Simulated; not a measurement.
# Li2HfN2: further runs on the relaxed cell, part 3 of 3

The task, for Li2HfN2: repeat the electronic structure at other levels of theory.

DFT PBE, scalar-relativistic, plane waves, PAW. The steps go on from the part before. Steps at another level of theory say so in their titles or inputs.

### 8 The same geometry with LDA

Contents of input.yaml:

```yaml
crystal:
  lattice:
    - [3.2585338356, 0.0, 0.0]
    - [-1.6292669178, 2.8219730807, 0.0]
    - [0.0, 0.0, 5.4685442968]
  atoms:
    - { symbol: Li, position: [0.6666666667, 0.3333333333, 0.3817976846] }
    - { symbol: Li, position: [0.3333333333, 0.6666666667, 0.6182023154] }
    - { symbol: Hf, position: [0.0, 0.0, 0.0] }
    - { symbol: "N", position: [0.6666666667, 0.3333333333, 0.7783771888] }
    - { symbol: "N", position: [0.3333333333, 0.6666666667, 0.2216228112] }
basis:
  ecutwfc: 420
kpoints:
  mp_grid: { grid: [9, 9, 6] }
  band_path:
    path:
      - [[0.0, 0.0, 0.0], [0.5, 0.0, 0.0], [0.33333333, 0.33333333, 0.0], [0.0, 0.0, 0.0], [0.0, 0.0, 0.5], [0.5, 0.0, 0.5], [0.33333333, 0.33333333, 0.5], [0.0, 0.0, 0.5]]
      - [[0.5, 0.0, 0.5], [0.5, 0.0, 0.0]]
      - [[0.33333333, 0.33333333, 0.5], [0.33333333, 0.33333333, 0.0]]
    npoints: 14
hamiltonian:
  xc: lda
scf:
  occupations: { method: gaussian, width: 0.02 }
output:
  forces: true
  stress: true
  eigenvalues: true
  populations: true
  dos: { projected: true, de: 0.02, nscf_kmesh: { grid: [14, 14, 9] } }
  bader: true
```

Standard output:

```text
Warning: RAYON_NUM_THREADS=1 ignored (pool sized by the plan → 1); use --threads N
Engine: dft, aarch64-unknown-linux-gnu
Pseudopotentials: kind: paw
Pseudopotential: Li, paw, valence charge 3, recommended cutoff 420 eV (normal), Li.paw
Pseudopotential: Hf, paw, valence charge 26, recommended cutoff 420 eV (normal), Hf.paw
Pseudopotential: N, paw, valence charge 5, recommended cutoff 420 eV (normal), N.paw
Functional definition: SPW92
  exchange = slater_x
  correlation = pw_c
Crystal: 5 atoms, lattice volume = 50.286 Å³
Basis set: ecut = 420 eV, 1003 PW (Γ)
Bands: 26, of which v1, the nominal top of the filled ones, is band 21 counted from 1 (20 counted from 0)
Symmetry: 12 space group operations
Space group: P-3m1 (ITA 164), of the structure as read, at distance tolerance 3.7e-5 Å
k-points: 62 of 486
Non-local potential: Li, projectors of the file, l = 0: 3, l = 1: 2, l = 2: 1
Non-local potential: Hf, projectors of the file, l = 0: 3, l = 1: 2, l = 2: 2, l = 3: 3
Non-local potential: N, projectors of the file, l = 0: 2, l = 1: 2, l = 2: 1
PAW form: soft (Blöchl's): semilocal exchange-correlation on the pseudo side does not see the compensation charge
PAW frozen core: Hf, regenerated for the run's functional, and the local potential with it (the file was generated under x = pbe(κ = 0.804, μ = 0.2195149727645171), c = pbe(β = 0.06672455060314922))
PAW frozen core: N, regenerated for the run's functional, and the local potential with it (the file was generated under x = pbe(κ = 0.804, μ = 0.2195149727645171), c = pbe(β = 0.06672455060314922))
PAW one-centre angular grid: Li, 110 points (default); XC on 64 Gauss nodes
PAW one-centre angular grid: Hf, 590 points (default); XC on 64 Gauss nodes
PAW one-centre angular grid: N, 110 points (default); XC on 64 Gauss nodes
Initial density: superposition of atomic densities (neutral atoms: chi_scale 0, normalization atom), corrected by the library's trained network
Initial wavefunctions: pseudopotential atomic-orbital guess
Functional: x = slater, c = lda
SCF iter   1: F=—  HF=-16634.564888 eV  |F-HF|=—  |Δ(HF+E_count)|=         —  Δρ=1.35e-2  dr2=1.05e-1  ethr=1.77e-3  ⟨swp⟩=5.3  Hψ=6108  notcnv=0
preconditioner: auto → Resta (q_TF=auto, 2.648 Å⁻¹)  ε∞=4.6  [insulator: Δε(μ)=1.565 eV  Ē_g=16.618 eV  σ=0.020 eV  W_gap=1.00  n_scr=22 (ndim 8)  ℏωp=31.4 eV  f_vac=0.017  D(μ)=0.00/eV (n_scr^D=0)  ε∞_Penn≈4.6]
SCF iter   2: F=—  HF=-16634.534255 eV  |F-HF|=—  |Δ(HF+E_count)|=   3.06e-2  Δρ=4.52e-3  dr2=3.67e-3  ethr=2.49e-4  ⟨swp⟩=2.1  Hψ=2656  notcnv=0  defer=62
SCF iter   3: F=—  HF=-16634.531873 eV  |F-HF|=—  |Δ(HF+E_count)|=   2.38e-3  Δρ=2.05e-3  dr2=1.15e-3  ethr=8.75e-6  ⟨swp⟩=2.0  Hψ=3037  notcnv=0  defer=62
SCF iter   4: F=—  HF=-16634.531378 eV  |F-HF|=—  |Δ(HF+E_count)|=   4.95e-4  Δρ=6.27e-4  dr2=1.42e-4  ethr=2.74e-6  ⟨swp⟩=2.0  Hψ=2783  notcnv=0  defer=62
SCF iter   5: F=—  HF=-16634.531308 eV  |F-HF|=—  |Δ(HF+E_count)|=   7.05e-5  Δρ=2.43e-4  dr2=2.47e-5  ethr=3.37e-7  ⟨swp⟩=2.0  Hψ=2457  notcnv=0  defer=62
SCF iter   6: F=—  HF=-16634.531304 eV  |F-HF|=—  |Δ(HF+E_count)|=   3.17e-6  Δρ=3.64e-5  dr2=5.84e-7  ethr=5.88e-8  ⟨swp⟩=2.0  Hψ=2785  notcnv=0  defer=62
SCF iter   7: F=-16634.531304 eV  HF=-16634.531304 eV  |F-HF|=7.17e-8  |Δ(HF+E_count)|=   3.60e-8  Δρ=9.01e-6  dr2=5.38e-8  ethr=2.38e-10  ⟨swp⟩=8.8  Hψ=7240  notcnv=0
SCF 1 converged in 7 iterations: F = -16634.531304 eV  dr2 = 5.38e-8
NSCF: frozen V_eff on 129 k-points
NSCF: frozen V_eff on 184 k-points
SCF converged after 7 iterations
Free energy (F): -16634.531304 eV
Harris-Foulkes:  -16634.531304 eV  (|F-HF|=7.17e-8)
Internal energy: -16634.531304 eV  (E = F + TS)
E sigma→0 (E₀):  -16634.531304 eV
Fermi energy:    12.614133 eV
--- Per-component energies (eV) ---
  E_band       = -213.202416
  E_kinetic    = 727.693468
  E_local      = -7474.380769  (includes V_loc(G=0)·N_el)
  E_nonlocal   = -1204.261828
  E_hartree    = 3416.763092
  E_xc         = -439.296406
  E_vxc        = -448.360118  (∫ρ·V_xc dr)
  E_paw        = -6958.409168  (= ΣΔE_a)
  E_vpaw       = 1352.569902  (= ΣTr[D̂ρ^β])
  E_aug_tail   = 0.000223  (compensation charges beyond the density's cutoff)
  E_ewald      = -4705.257246
  E_core_change = 2.617331  (= ΣΔE_core)
  E_smearing   = -0.000000  (= −TS)
  E_closure    = -0.000000  (closes the sum)
  Σ components = -16634.531304   (vs F -16634.531304, Δ=0.00e0)
--- Forces (eV/Å), atoms counted from 1 ---
  atom   1  Li     0.00000000    -0.00000000    -0.08105881
  atom   2  Li     0.00000000     0.00000000     0.08105881
  atom   3  Hf     0.00000000    -0.00000000     0.00000000
  atom   4  N     -0.00000000     0.00000000     0.36423437
  atom   5  N      0.00000000    -0.00000000    -0.36423437
  max |Σ_I F_I| component: 1.11e-16 eV/Å
--- Stress (GPa, compression-positive) ---
      -10.174059       0.000000       0.000000
       -0.000000     -10.174059      -0.000000
        0.000000      -0.000000      -9.013203
  P = ⅓ Tr σ = -9.7871 GPa (-97.871 kbar)
--- Band table (eV; the first three rows and the last of 62) ---
  k-point 0: bands = ["-49.2470", "-31.6525", "-31.4574", "-18.0982", "-17.7202", "-17.7202", "-2.0624", "-0.4094", "0.7783", "0.8001", "0.8001", "0.8264", "0.8264", "0.8696", "1.0414", "6.8415", "8.9258", "8.9258", "11.3668", "11.7431", "11.7431", "15.0561", "15.0561", "15.4305", "16.2324", "18.9096"]
  k-point 1: bands = ["-49.2470", "-31.6527", "-31.4572", "-18.0981", "-17.7202", "-17.7202", "-2.0493", "-0.4350", "0.7783", "0.8000", "0.8000", "0.8264", "0.8264", "0.8696", "1.0296", "7.0293", "8.9434", "8.9434", "10.9871", "11.6937", "11.6937", "15.0348", "15.0348", "15.5615", "16.5388", "19.0722"]
  k-point 2: bands = ["-49.2470", "-31.6531", "-31.4568", "-18.0979", "-17.7202", "-17.7202", "-2.0219", "-0.4874", "0.7782", "0.7999", "0.7999", "0.8265", "0.8265", "0.8696", "1.0075", "7.5023", "8.9801", "8.9801", "10.2015", "11.5954", "11.5954", "14.9922", "14.9922", "15.7793", "17.3037", "18.8274"]
  k-point 61: bands = ["-49.2116", "-31.5440", "-31.5440", "-18.1354", "-18.1354", "-17.9589", "-0.5914", "-0.5914", "0.8022", "0.8042", "0.8042", "0.8082", "0.8464", "0.9174", "0.9174", "8.2887", "8.3087", "8.3087", "9.2906", "9.7046", "9.7046", "15.7515", "16.1494", "16.1494", "17.5599", "20.4892"]
--- Löwdin populations: 5 sites ---
  site symbol       q [e]
     0     Li      2.3104
     1     Li      2.3104
     2     Hf     25.1162
     3      N      6.0147
     4      N      6.0147
  spilling = 0.005561 (of n_electrons = 42.000000)
--- Bader charges: 5 sites ---
  site symbol  charge [e]  shift [e]
     0     Li      0.8235     0.0009
     1     Li      0.8235     0.0009
     2     Hf      2.1772     0.0023
     3      N     -1.9121     0.0020
     4      N     -1.9121     0.0020
  estimated error of the sums over rays = 7.4e-4 e
```

It took 48 s on 1 thread of an Arm CPU, shared host; peak memory 0.38 GiB.

By site:

```csv
atom,Löwdin electrons,Bader charge (e),Bader volume (Å³)
Li1,2.31,+0.82,3.2
Li2,2.31,+0.82,3.2
Hf3,25.12,+2.18,11.2
N4,6.01,-1.91,16.4
N5,6.01,-1.91,16.4
```

The Löwdin counts miss 0.23 of the 42 electrons, which the atomic orbitals do not span, so they are no charges.

bands.tsv at the labelled points (eV, zero at the valence-band top; the bands nearest the gap):

| point | band 18 | band 19 | band 20 | band 21 | band 22 | band 23 | band 24 | band 25 |
| --- | --- | --- | --- | --- | --- | --- | --- | --- |
| Γ | -2.82 | -0.38 | 0.00 | 0.00 | 3.31 | 3.31 | 3.69 | 4.49 |
| M | -2.66 | -2.52 | -1.41 | -1.22 | 1.92 | 5.52 | 5.94 | 6.64 |
| K | -3.38 | -2.22 | -2.22 | -1.42 | 3.31 | 4.86 | 4.86 | 7.12 |
| Γ | -2.82 | -0.38 | 0.00 | 0.00 | 3.31 | 3.31 | 3.69 | 4.49 |
| A | -2.74 | -2.02 | -0.20 | -0.20 | 3.23 | 3.23 | 4.14 | 6.28 |
| L | -2.78 | -2.72 | -0.89 | -0.82 | 1.72 | 4.44 | 5.74 | 5.92 |
| H | -3.43 | -2.45 | -2.04 | -2.04 | 4.01 | 4.41 | 4.41 | 5.82 |
| A | -2.74 | -2.02 | -0.20 | -0.20 | 3.23 | 3.23 | 4.14 | 6.28 |
| L | -2.78 | -2.72 | -0.89 | -0.82 | 1.72 | 4.44 | 5.74 | 5.92 |
| M | -2.66 | -2.52 | -1.41 | -1.22 | 1.92 | 5.52 | 5.94 | 6.64 |
| H | -3.43 | -2.45 | -2.04 | -2.04 | 4.01 | 4.41 | 4.41 | 5.82 |
| K | -3.38 | -2.22 | -2.22 | -1.42 | 3.31 | 4.86 | 4.86 | 7.12 |

Highest filled and lowest empty level along the path:

```
distance (1/Å)  highest filled (eV)  lowest empty (eV)
          0.00                 0.00               3.31
          0.32                -0.28               3.02
          0.64                -0.65               2.38
          0.95                -1.22               1.98
          1.21                -1.33               2.02
          1.39                -1.34               2.63
          1.57                -1.37               3.18
          1.76                -1.42               3.31
          2.12                -1.06               3.34
          2.49                -0.43               3.39
          2.86                -0.20               3.32
          3.12                -0.01               3.31
          3.29                -0.08               3.28
          3.45                -0.16               3.24
          3.62                -0.20               3.23
          3.93                -0.63               2.84
          4.25                -0.98               2.10
          4.57                -0.85               1.76
          4.82                -0.92               1.83
          5.00                -1.16               2.49
          5.19                -1.62               3.32
          5.37                -2.04               4.01
          5.74                -1.37               3.36
          6.11                -0.95               2.99
          6.47                -0.39               3.14
          6.70                -0.82               1.72
          6.86                -0.92               1.78
          7.03                -1.10               1.87
          7.19                -1.22               1.91
          7.31                -2.05               3.96
          7.48                -1.97               3.69
          7.64                -1.57               3.42
          7.81                -1.42               3.31
```

States per cell in windows of 1 eV, from dos.tsv and pdos.tsv (zero at the valence-band top):

```csv
from,to,total,Li 2s,Hf 5d,N 2p
-5,-4,1.43,0.05,0.37,0.82
-4,-3,2.66,0.16,0.59,1.71
-3,-2,3.96,0.06,0.89,2.82
-2,-1,2.58,0.05,0.21,2.17
-1,0,1.38,0.02,0.06,1.24
0,1,0.00,0.00,0.00,0.00
1,2,0.13,0.01,0.08,0.03
2,3,1.20,0.05,0.78,0.27
3,4,1.33,0.03,0.97,0.23
4,5,1.72,0.12,1.03,0.30
5,6,2.76,0.30,1.57,0.38
6,7,0.95,0.19,0.30,0.08
```

A further 30 or so states lie below the table's range.

### 9 The levels side by side

```csv
level,gap (eV),pressure (GPa),CPU time,against the first
PBE,1.83,0.0,49 s,× 1
r2SCAN,2.23,-2.9,66 s,× 1.3
PBE with spin-orbit coupling,1.80,-0.2,82 s,× 1.7
LDA,1.72,-9.8,48 s,× 0.98
```

All at the geometry relaxed with the first. The spin-orbit run may use another mesh or path, so its gap and time are not quite like for like.

### 10 Outcome

This closing draws on all 3 parts.

| quantity | value |
| --- | --- |
| gap (r2SCAN) | 2.23 eV, indirect on the path |
| Bader charges (r2SCAN) | Li +0.85, Hf +2.36, N -2.03 e |
| gap over the zone (r2SCAN) | 2.23 eV, indirect |
| valence top, conduction bottom (fractional k) (r2SCAN) | (0.000, 0.000, 0.000), (0.000, 0.500, 0.500) |
| hole masses (r2SCAN) | 0.24 to 2.72 m0 along the directions sampled |
| electron masses (r2SCAN) | 0.29 to 3.25 m0 along the directions sampled |
| gap (PBE with spin-orbit coupling) | 1.80 eV, indirect on the path |
| gap over the zone (PBE with spin-orbit coupling) | 1.80 eV, indirect |
| valence top, conduction bottom (fractional k) (PBE with spin-orbit coupling) | (0.000, 0.000, 0.000), (0.000, 0.500, 0.500) |
| hole masses (PBE with spin-orbit coupling) | 0.34 to 2.63 m0 along the directions sampled |
| electron masses (PBE with spin-orbit coupling) | 0.28 to 2.67 m0 along the directions sampled |
| gap (LDA) | 1.72 eV, indirect on the path |
| Bader charges (LDA) | Li +0.82, Hf +2.18, N -1.91 e |

What this shows: The gap runs from 1.72 eV with LDA to 2.23 eV with r2SCAN. Spin-orbit coupling moves it by -0.03 eV. At this fixed cell LDA gives -9.8 GPa, so it would relax to a smaller volume. 
